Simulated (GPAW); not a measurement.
Here is a GPAW 26.7.0 calculation.

Contents of run.py:

```python
from ase.calculators.mixing import SumCalculator
from ase.filters import FrechetCellFilter
from ase.io import read, write
from ase.optimize import BFGS
from dftd4.ase import DFTD4
from gpaw import GPAW, PW, setup_paths

setup_paths.insert(0, '.')

atoms = read('Si.cif')

calc = GPAW(mode=PW(600),
            xc='PBEsol',
            kpts={'size': (8, 8, 8), 'gamma': True},
            occupations={'name': 'fermi-dirac', 'width': 0.05},
            nbands=8,
            convergence={'density': 1e-05, 'energy': 1e-05},
            maxiter=150,
            txt='gpaw.txt')
atoms.calc = SumCalculator([calc, DFTD4(method='pbesol')])
opt = BFGS(FrechetCellFilter(atoms), trajectory='relax.traj', logfile='-')
done = opt.run(fmax=0.02, steps=60)
calc.write('gs.gpw')
write('result.traj', atoms)
print('Converged:', done)
print('Cell:', atoms.cell.cellpar().round(4))
print('Volume:', round(atoms.get_volume(), 4))
print(atoms.get_scaled_positions().round(5))
```

File Si.cif:

```cif
data_Si
_cell_length_a 2.48812051
_cell_length_b 2.55163678
_cell_length_c 2.61513858
_cell_angle_alpha 62.02234072
_cell_angle_beta 88.18293820
_cell_angle_gamma 88.45934956
_space_group_name_H-M_alt 'P-1'
_space_group_name_Hall '-P 1'
_space_group_IT_number 2
loop_
_space_group_symop_operation_xyz
'x,y,z'
'-x,-y,-z'
loop_
_atom_site_label
_atom_site_type_symbol
_atom_site_symmetry_multiplicity
_atom_site_Wyckoff_symbol
_atom_site_fract_x
_atom_site_fract_y
_atom_site_fract_z
_atom_site_occupancy
Si1 Si 1 a 0.0000000000 0.0000000000 0.0000000000 1
```

Potentials or basis: PAW data sets generated in the run's folder for this functional, pw.

Launch:

```sh
$ gpaw-setup -f PBEsol Si
$ OMP_NUM_THREADS=1 python run.py
```

Question: Predict the relaxed volume.

Answer: 14.54 Å³/atom.

Question: What does it give for the relaxed cell?

Answer: a = 2.423 Å, b = 2.634 Å, c = 2.631 Å, α = 60.07°, β = 90.00°, γ = 90.05°.

Final structure:
```
Si
1.0
     2.42225   -0.03344   -0.02568
     0.03452    2.63332    0.02648
     0.04187    1.28924    2.29253
Si
1
Direct
  0.00000 0.00000 0.00000
```

Caveat: the real-space grid changes only in steps as the cell moves; pairwise dispersion overbinds metals, which lowers pressure and volume.

Timing: the PBEsol+D4 cell relaxation behind this took 2 min (wall time) on one thread of Arm Neoverse V2. The host was shared with other jobs, which can slow a run.
